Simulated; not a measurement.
# PbSe: stress in a strained cell

Aim: deform PbSe (equal xx and yy strain of +3 %) and compute stress, forces and field gradients with LAPW, PAW and all-electron datasets made for the crystal.

Method: DFT PBEsol, scalar-relativistic.

## 1. The structure to begin with

Symmetry: Fm-3m, No. 225, cubic system. The conventional cell has a = 6.124 Å, b = 6.124 Å, c = 6.124 Å, α = 90.00°, β = 90.00°, γ = 90.00°. Pb (site symmetry m-3m) is surrounded by 6 Se at 3.06 Å. Around Se (site symmetry m-3m) lie 6 Pb at 3.06 Å.

Coordinates:

```xyz
2
Lattice="0.0000 3.0622 3.0621 3.0622 0.0000 3.0621 3.0622 3.0622 0.0000" Properties=species:S:1:pos:R:3 pbc="T T T"
Pb    0.0000    0.0000    0.0000
Se    3.0622    3.0622    3.0621
```

Atoms are numbered in the order of the input: Pb1, Se2.

## 2. After the deformation

Space group Fm-3m before, I4/mmm after.

## 3. LAPW, all electrons

input.yaml

```yaml
crystal:
  lattice:
    - [0.0, 3.1540145, 3.06215]
    - [3.1540145, 0.0, 3.06215]
    - [3.1540145, 3.1540145, 0.0]
  atoms:
    - { symbol: Pb, position: [0.0, 0.0, 0.0] }
    - { symbol: Se, position: [0.5, 0.5, 0.5] }
kpoints:
  mp_grid: { grid: [9, 9, 9] }
  band_path:
    path:
      - [0.0, 0.0, 0.0]
      - [0.0, 0.5, 0.5]
      - [0.25, 0.75, 0.5]
      - [0.0, 0.5, 0.0]
      - [0.0, 0.0, 0.0]
      - [0.5, 0.5, 0.0]
      - [0.3826125, 0.6173875, 0.0]
      - [-0.3826125, 0.3826125, 0.0]
      - [0.0, 0.0, 0.0]
    npoints: 5
scf:
  occupations: { method: fermi_dirac, width: 0.01 }
hamiltonian:
  xc: pbesol
  pseudopotentials: { kind: all_electron, lapw: { basis_error: 0.00025 } }
output:
  forces: true
  stress: true
  eigenvalues: true
```

Launch:

```
> dft run input.yaml --threads 1 --pin off --max-ram 3072MiB --backend cpu --events-out ev --progress --plain --runs-dir out
```

What it wrote (excerpt; [...] marks lines left out):

```text
LAPW: plane waves up to 7.605 Å⁻¹, error target 2.5e-4 eV per atom; small_component_spin mean_spin; Se in spheres of 1.450 Å, 24 of its electrons in bands, Dirac shells []; Pb in spheres of 1.613 Å, 36 of its electrons in bands, Dirac shells []
[...]
Pseudopotentials: kind: all_electron
Pseudopotential: Pb, LAPW, valence charge 36, Koelling and Harmon's equation, gaussian nucleus
Pseudopotential: Se, LAPW, valence charge 24, Koelling and Harmon's equation, gaussian nucleus
Functional definition: PBEsol
[...]
Crystal: 2 atoms, lattice volume = 60.923 Å³
Basis set: ecut = 220.36617636942677 eV, 459 PW (Γ), exchange–correlation at level 2
Bands: 36, of which v1, the nominal top of the filled ones, is band 30 counted from 1 (29 counted from 0)
Symmetry: 16 space group operations
Space group: I4/mmm (ITA 139), of the structure as read, at distance tolerance 3.9e-5 Å
k-points: 75 of 729
[...]
SCF iter   1: F=—  HF=-633997.289828 eV  |F-HF|=—  |Δ(HF+E_count)|=         —  Δρ=2.39e-2  dr2=8.90e-1  ethr=1.48e-3  ⟨swp⟩=2.0  Hψ=16602  notcnv=0
[...]
the basis was enlarged: its passes take 61.3 KiB over the memory plan, 1 of 1 planned eigensolver slots
[...]
SCF iter   8: F=-633996.983219 eV  HF=-633996.983219 eV  |F-HF|=1.05e-9  |Δ(HF+E_count)|=   2.43e-8  Δρ=1.23e-6  dr2=6.02e-10  ethr=1.67e-10  ⟨swp⟩=2.0  Hψ=8025  notcnv=0
[...]
NSCF: frozen V_eff on 41 k-points
SCF converged after 8 iterations
Free energy (F): -633996.983219 eV
[...]
E sigma→0 (E₀):  -633996.983219 eV
Fermi energy:    10.663881 eV
[...]
--- Forces (eV/Å), atoms counted from 1 ---
  atom   1  Pb    -0.00000000     0.00000000    -0.00000000
  atom   2  Se     0.00000000     0.00000000    -0.00000000
[...]
--- Stress (GPa, compression-positive) ---
       -4.038493       0.000000       0.000000
        0.000000      -4.038493      -0.000000
        0.000000      -0.000000      -1.223048
  P = ⅓ Tr σ = -3.1000 GPa (-31.000 kbar)
--- Band table (eV; the first three rows and the last of 75) ---
[...]
```

It took 38 s on 1 thread of Arm Neoverse V1, shared host; peak memory 0.48 GiB.

Result: pressure -3.10 GPa; gap 0.36 eV, direct at N.

## 4. Frozen-core PAW

input.yaml

```yaml
crystal:
  lattice:
    - [0.0, 3.1540145, 3.06215]
    - [3.1540145, 0.0, 3.06215]
    - [3.1540145, 3.1540145, 0.0]
  atoms:
    - { symbol: Pb, position: [0.0, 0.0, 0.0] }
    - { symbol: Se, position: [0.5, 0.5, 0.5] }
kpoints:
  mp_grid: { grid: [9, 9, 9] }
scf:
  occupations: { method: fermi_dirac, width: 0.01 }
hamiltonian:
  xc: pbesol
  pseudopotentials: { kind: paw }
output:
  forces: true
  stress: true
  eigenvalues: true
  efg: { contact_densities: true }
  write_density: true
  write_potential: true
  elf: true
  volumetric_format: npy
```

Launch:

```
> dft run input.yaml --threads 1 --pin off --max-ram 3072MiB --backend cpu --events-out ev --progress --plain --runs-dir out
```

What it wrote:

```text
Pb: output.efg is read without spin–orbit coupling, which moves field gradients at and beside such atoms by some per cent and up to a factor of two; PAW files take it under magnetization.noncollinear and magnetization.spin_orbit
Engine: dft
Pseudopotentials: kind: paw
Pseudopotential: Pb, paw, valence charge 14, recommended cutoff 420 eV (normal)
Pseudopotential: Se, paw, valence charge 16, recommended cutoff 420 eV (normal)
Functional definition: PBEsol
  exchange = pbesol_x
  correlation = pbesol_c
Crystal: 2 atoms, lattice volume = 60.923 Å³
Basis set: ecut = 420 eV, 1219 PW (Γ), exchange–correlation on 60×60×60 points (8 copies of the dense FFT grid, shifted against one another)
Bands: 19, of which v1, the nominal top of the filled ones, is band 15 counted from 1 (14 counted from 0)
Symmetry: 16 space group operations
Space group: I4/mmm (ITA 139), of the structure as read, at distance tolerance 3.9e-5 Å
k-points: 75 of 729
Non-local potential: Pb, projectors of the file, l = 0: 2, l = 1: 2, l = 2: 2, l = 3: 2
Non-local potential: Se, projectors of the file, l = 0: 2, l = 1: 2, l = 2: 3, l = 3: 1
PAW form: soft (Blöchl's): semilocal exchange-correlation on the pseudo side does not see the compensation charge
PAW frozen core: Pb, regenerated for the run's functional, and the local potential with it (the file was generated under x = pbe(κ = 0.804, μ = 0.2195149727645171), c = pbe(β = 0.06672455060314922))
PAW frozen core: Se, regenerated for the run's functional, and the local potential with it (the file was generated under x = pbe(κ = 0.804, μ = 0.2195149727645171), c = pbe(β = 0.06672455060314922))
PAW one-centre angular grid: Pb, 590 points (default); XC on 64 Gauss nodes
PAW one-centre angular grid: Se, 590 points (default); XC on 64 Gauss nodes
Initial density: superposition of atomic densities (neutral atoms: chi_scale 0, normalization atom), corrected by the library's trained network
Initial wavefunctions: pseudopotential atomic-orbital guess
Functional: x = pbesol(κ = 0.804, μ = 0.12345679012345678), c = pbesol(β = 0.046)
SCF iter   1: F=—  HF=-17180.164306 eV  |F-HF|=—  |Δ(HF+E_count)|=         —  Δρ=2.32e-3  dr2=6.47e-3  ethr=1.77e-3  ⟨swp⟩=6.5  Hψ=6863  notcnv=0
preconditioner: auto → none  [insulator: Δε(μ)=0.682 eV  Ē_g=15.025 eV  σ=0.010 eV  W_gap=1.00  n_scr=14 (ndim 8)  ℏωp=21.3 eV  f_vac=0.027  D(μ)=0.00/eV (n_scr^D=0)  ε∞_Penn≈3.0]
SCF iter   2: F=—  HF=-17180.161843 eV  |F-HF|=—  |Δ(HF+E_count)|=   2.46e-3  Δρ=1.17e-3  dr2=1.09e-3  ethr=2.16e-5  ⟨swp⟩=2.9  Hψ=2865  notcnv=0
SCF iter   3: F=—  HF=-17180.161521 eV  |F-HF|=—  |Δ(HF+E_count)|=   3.22e-4  Δρ=3.46e-4  dr2=5.60e-5  ethr=3.63e-6  ⟨swp⟩=3.2  Hψ=2867  notcnv=0
SCF iter   4: F=—  HF=-17180.161530 eV  |F-HF|=—  |Δ(HF+E_count)|=   8.88e-6  Δρ=1.08e-4  dr2=3.52e-6  ethr=1.87e-7  ⟨swp⟩=3.0  Hψ=2545  notcnv=0
SCF iter   5: F=—  HF=-17180.161532 eV  |F-HF|=—  |Δ(HF+E_count)|=   2.48e-6  Δρ=2.67e-5  dr2=3.82e-7  ethr=1.17e-8  ⟨swp⟩=2.0  Hψ=2550  notcnv=0
SCF iter   6: F=-17180.161532 eV  HF=-17180.161532 eV  |F-HF|=2.05e-8  |Δ(HF+E_count)|=   2.88e-7  Δρ=5.41e-6  dr2=1.69e-8  ethr=3.33e-10  ⟨swp⟩=9.0  Hψ=10790  notcnv=0
SCF 1 converged in 6 iterations: F = -17180.161532 eV  dr2 = 1.69e-8
  Residual-converged pass: ⟨swp⟩=1.0  Hψ=1726  notcnv=0  max |occ|·‖R‖ = 7.0e-9 eV (tolerance 1.0e-8 eV)  dr2=1.69e-8  dr2_onsite=1.42e-8  max |Δocc| = 8.5e-25
SCF converged after 6 iterations
Free energy (F): -17180.161532 eV
Harris-Foulkes:  -17180.161532 eV  (|F-HF|=2.05e-8)
Internal energy: -17180.161532 eV  (E = F + TS)
E sigma→0 (E₀):  -17180.161532 eV
Fermi energy:    8.092765 eV
--- Per-component energies (eV) ---
  E_band       = -452.536430
  E_kinetic    = 404.255104
  E_local      = -3629.565552  (includes V_loc(G=0)·N_el)
  E_nonlocal   = -240.695732
  E_hartree    = 1678.829470
  E_xc         = -322.024336
  E_vxc        = -230.219665  (∫ρ·V_xc dr)
  E_paw        = -12121.402383  (= ΣΔE_a)
  E_vpaw       = -113.976340  (= ΣTr[D̂ρ^β])
  E_aug_tail   = -0.000550  (compensation charges beyond the density's cutoff)
  E_ewald      = -2950.628119
  E_core_change = 1.070567  (= ΣΔE_core)
  E_smearing   = -0.000000  (= −TS)
  E_closure    = -0.000000  (closes the sum)
  Σ components = -17180.161532   (vs F -17180.161532, Δ=0.00e0)
--- Forces (eV/Å), atoms counted from 1 ---
  atom   1  Pb    -0.00000000     0.00000000    -0.00000000
  atom   2  Se     0.00000000     0.00000000     0.00000000
  max |Σ_I F_I| component: 1.58e-30 eV/Å
--- Stress (GPa, compression-positive) ---
       -4.043074       0.000000       0.000000
        0.000000      -4.043074       0.000000
        0.000000       0.000000      -1.226561
  P = ⅓ Tr σ = -3.1042 GPa (-31.042 kbar)
--- PAW observables at the nuclei: V_zz in 10²¹ V/m², potentials from the cell's mean, atoms counted from 1 ---
  atom   1  Pb V_zz =    -9.285441   η = 0.0000   by run symmetry: allowed
            electrostatic potential = -17477.223655 V   contact ρ = 16511960.033278 e/Å³
  atom   2  Se V_zz =    -0.556985   η = 0.0000   by run symmetry: allowed
            electrostatic potential = -4711.697160 V   contact ρ = 262402.098581 e/Å³
--- Band table (eV; the first three rows and the last of 75) ---
  k-point 0: bands = ["-39.1398", "-39.1385", "-39.1374", "-39.1374", "-39.1368", "-8.7646", "-8.7632", "-8.7561", "-8.7561", "-8.7488", "-5.2075", "1.5032", "6.1286", "6.3911", "6.3911", "12.2473", "12.2473", "12.8990", "14.4368"]
  k-point 1: bands = ["-39.1398", "-39.1385", "-39.1374", "-39.1374", "-39.1368", "-8.7645", "-8.7635", "-8.7551", "-8.7534", "-8.7499", "-5.1233", "1.2482", "6.2189", "6.4092", "6.5121", "11.5073", "11.7739", "12.2777", "14.2928"]
  k-point 2: bands = ["-39.1398", "-39.1385", "-39.1374", "-39.1374", "-39.1368", "-8.7691", "-8.7632", "-8.7565", "-8.7466", "-8.7453", "-4.8886", "0.6347", "6.3722", "6.4662", "6.8610", "10.2735", "10.8958", "11.2626", "14.3209"]
  k-point 74: bands = ["-39.1398", "-39.1385", "-39.1373", "-39.1373", "-39.1368", "-8.8445", "-8.7775", "-8.7482", "-8.7202", "-8.7191", "-3.9047", "0.4247", "3.4147", "5.0897", "5.1405", "11.7694", "12.8186", "12.9821", "13.7884"]
```

Run time: 9.9 s. Hardware: 1 thread of Arm Neoverse V1, shared host; peak memory 0.45 GiB.

Result: pressure -3.10 GPa; gap on the k mesh 0.70 eV (an odd mesh misses the zone boundary); Vzz Pb1 -9.29 (η = 0.00), Se2 -0.56 (η = 0.00) (10²¹ V/m²).

The fields are shown in the conventional cell of this run's space group, carried over from its grid by interpolation.

Density in a lattice plane of the grid's cell (edges 4.46 and 6.12 Å, at 0.000 of the third edge), which holds Pb and Se.

Values in e/Å³, 12 rows by 8 columns:
```
 4.49  1.89  0.28  0.06  0.03  0.06  0.28  1.89
 0.62  0.35  0.10  0.03  0.02  0.03  0.10  0.35
 0.22  0.16  0.06  0.03  0.02  0.03  0.06  0.16
 0.53  0.35  0.12  0.04  0.02  0.04  0.12  0.35
 6.95  1.42  0.28  0.07  0.03  0.07  0.28  1.42
41.50  4.90  0.40  0.09  0.04  0.09  0.40  4.90
 6.95  1.42  0.28  0.07  0.03  0.07  0.28  1.42
 0.53  0.35  0.12  0.04  0.02  0.04  0.12  0.35
 0.22  0.16  0.06  0.03  0.02  0.03  0.06  0.16
 0.62  0.35  0.10  0.03  0.02  0.03  0.10  0.35
 4.49  1.89  0.28  0.06  0.03  0.06  0.28  1.89
10.27  3.86  0.44  0.07  0.03  0.07  0.44  3.86
```
Columns run along the first of these edges and rows up along the second, over one cell in 8 and 12 even steps from the bottom left corner. Atoms in the plane (fractional): Pb at (0.00, 0.00), Se at (0.00, 0.50).

ELF in the same plane.

Ten even steps from ' ' (0.01) to '@' (0.79):
```
    ::++++--::..      ..::--++++::  
----++++==--..          ..--==++++--
++++====--::..          ..::--====++
------::....              ....::----
==----::::..              ..::::----
%%%%##**==--..          ..--==**##%%
@@@@@@@@%%**--..      ..--**%%@@@@@@
@@@@@@@@@@%%++::      ::++%%@@@@@@@@
--++%%@@@@%%**::      ::**%%@@@@%%++
..::##@@@@@@**--..  ..--**@@@@@@##::
--++%%@@@@%%**::      ::**%%@@@@%%++
@@@@@@@@@@%%++::      ::++%%@@@@@@@@
@@@@@@@@%%**--..      ..--**%%@@@@@@
%%%%##**==--..          ..--==**##%%
==----::::..              ..::::----
------::....              ....::----
++++====--::..          ..::--====++
----++++==--..          ..--==++++--
    ::++++--::..      ..::--++++::  
    ..==++==::..      ..::==++==..  
```
Columns run along the first of these edges and rows up along the second, over one cell in 18 and 20 even steps from the bottom left corner. Atoms in the plane (fractional): Pb at (0.00, 0.00), Se at (0.00, 0.50).

Both are smooth fields of the valence electrons: close to the nuclei they are not physical.

The highest ELF values outside the cores: 0.80 in the shell around Se, 0.9 Å from Se.

## 5. Datasets made for this crystal

Edit input.yaml of step 4 so:

```diff
@@ -14,3 +14,3 @@
   xc: pbesol
-  pseudopotentials: { kind: paw }
+  pseudopotentials: { kind: all_electron, datasets: crystal }
 output:
@@ -20,5 +20 @@
   efg: { contact_densities: true }
-  write_density: true
-  write_potential: true
-  elf: true
-  volumetric_format: npy
```

Launch:

```
> dft run input.yaml --threads 1 --pin off --max-ram 3072MiB --backend cpu --events-out ev --progress --plain --runs-dir out
```

What it wrote (excerpt; [...] marks lines left out):

```text
[...]
Pb: output.efg is read without spin–orbit coupling, which moves field gradients at and beside such atoms by some per cent and up to a factor of two; PAW files take it under magnetization.noncollinear and magnetization.spin_orbit
[...]
Pseudopotentials: kind: all_electron
Pseudopotential: Pb, paw, valence charge 14, recommended cutoff 240 eV (normal), Koelling and Harmon's equation, gaussian nucleus
Pseudopotential: Se, paw, valence charge 6, recommended cutoff 240 eV (normal), Koelling and Harmon's equation, gaussian nucleus
Functional definition: PBEsol
[...]
Crystal: 2 atoms, lattice volume = 60.923 Å³
Basis set: ecut = 240 eV, 531 PW (Γ), exchange–correlation on 48×48×48 points (8 copies of the dense FFT grid, shifted against one another)
Bands: 14, of which v1, the nominal top of the filled ones, is band 10 counted from 1 (9 counted from 0)
Symmetry: 16 space group operations
[...]
--- Forces (eV/Å), atoms counted from 1 ---
  atom   1  Pb    -0.00000000     0.00000000     0.00000000
  atom   2  Se     0.00000000    -0.00000000     0.00000000
[...]
--- Stress (GPa, compression-positive) ---
       -4.039140       0.000000       0.000000
        0.000000      -4.039140      -0.000000
        0.000000       0.000000      -1.223791
  P = ⅓ Tr σ = -3.1007 GPa (-31.007 kbar)
--- PAW observables at the nuclei: V_zz in 10²¹ V/m², potentials from the cell's mean, atoms counted from 1 ---
  atom   1  Pb V_zz =    -9.485115   η = 0.0000   by run symmetry: allowed
            electrostatic potential = -17474.072986 V   contact ρ = 16500484.814040 e/Å³
  atom   2  Se V_zz =    -0.561060   η = 0.0000   by run symmetry: allowed
            electrostatic potential = -4710.059832 V   contact ρ = 262470.077650 e/Å³
--- Band table (eV; the first three rows and the last of 75) ---
  k-point 0: bands = ["-6.1978", "-6.1967", "-6.1911", "-6.1911", "-6.1848", "-2.6372", "4.0752", "8.6987", "8.9615", "8.9615", "14.8178", "14.8178"]
[...]
```

It took 8.9 s on 1 thread of Arm Neoverse V1, shared host; peak memory 0.45 GiB.

Read from it: pressure -3.10 GPa; gap on the k mesh 0.70 eV (an odd mesh misses the zone boundary); Vzz Pb1 -9.49 (η = 0.00), Se2 -0.56 (η = 0.00) (10²¹ V/m²).

## 6. Side by side

Stress (GPa, compression positive):

| method | xx | yy | zz | yz | xz | xy |
| --- | --- | --- | --- | --- | --- | --- |
| LAPW | -4.04 | -4.04 | -1.22 | 0.00 | 0.00 | 0.00 |
| PAW | -4.04 | -4.04 | -1.23 | 0.00 | 0.00 | 0.00 |
| crystal datasets | -4.04 | -4.04 | -1.22 | 0.00 | 0.00 | 0.00 |

```
          method  pressure (GPa)  gap on the k mesh (eV)  Vzz Pb1 (10²¹ V/m²)  Vzz Se2 (10²¹ V/m²)  SCF cycles, all passes
            LAPW           -3.10                    0.70                    –                    –                       8
             PAW           -3.10                    0.70                -9.29                -0.56                       6
crystal datasets           -3.10                    0.70                -9.49                -0.56                       8
```

## 7. What came out

| quantity | value |
| --- | --- |
| pressure | LAPW -3.10, PAW -3.10, crystal datasets -3.10 GPa |
| largest shear or deviatoric stress (LAPW) | 1.88 GPa |

In words: The largest part of the stress beyond the pressure is 1.88 GPa in size, in the zz component; the atoms are carried along and not relaxed. No run of the undeformed cell stands beside it, so the pressure holds what the given cell had before the change. PAW: stress within 0.01 GPa of LAPW. Crystal datasets: stress within 0.01 GPa of LAPW. Spin-orbit coupling is left out, though the cell holds Pb; in elements this heavy it can shift bands and gaps by tenths of an eV.

The gaps are Kohn-Sham values of a semilocal functional, not quasiparticle or optical gaps. Such gaps usually fall short of the measured ones; spin-orbit coupling, left out here, narrows gaps with Pb, so the two errors partly cancel.
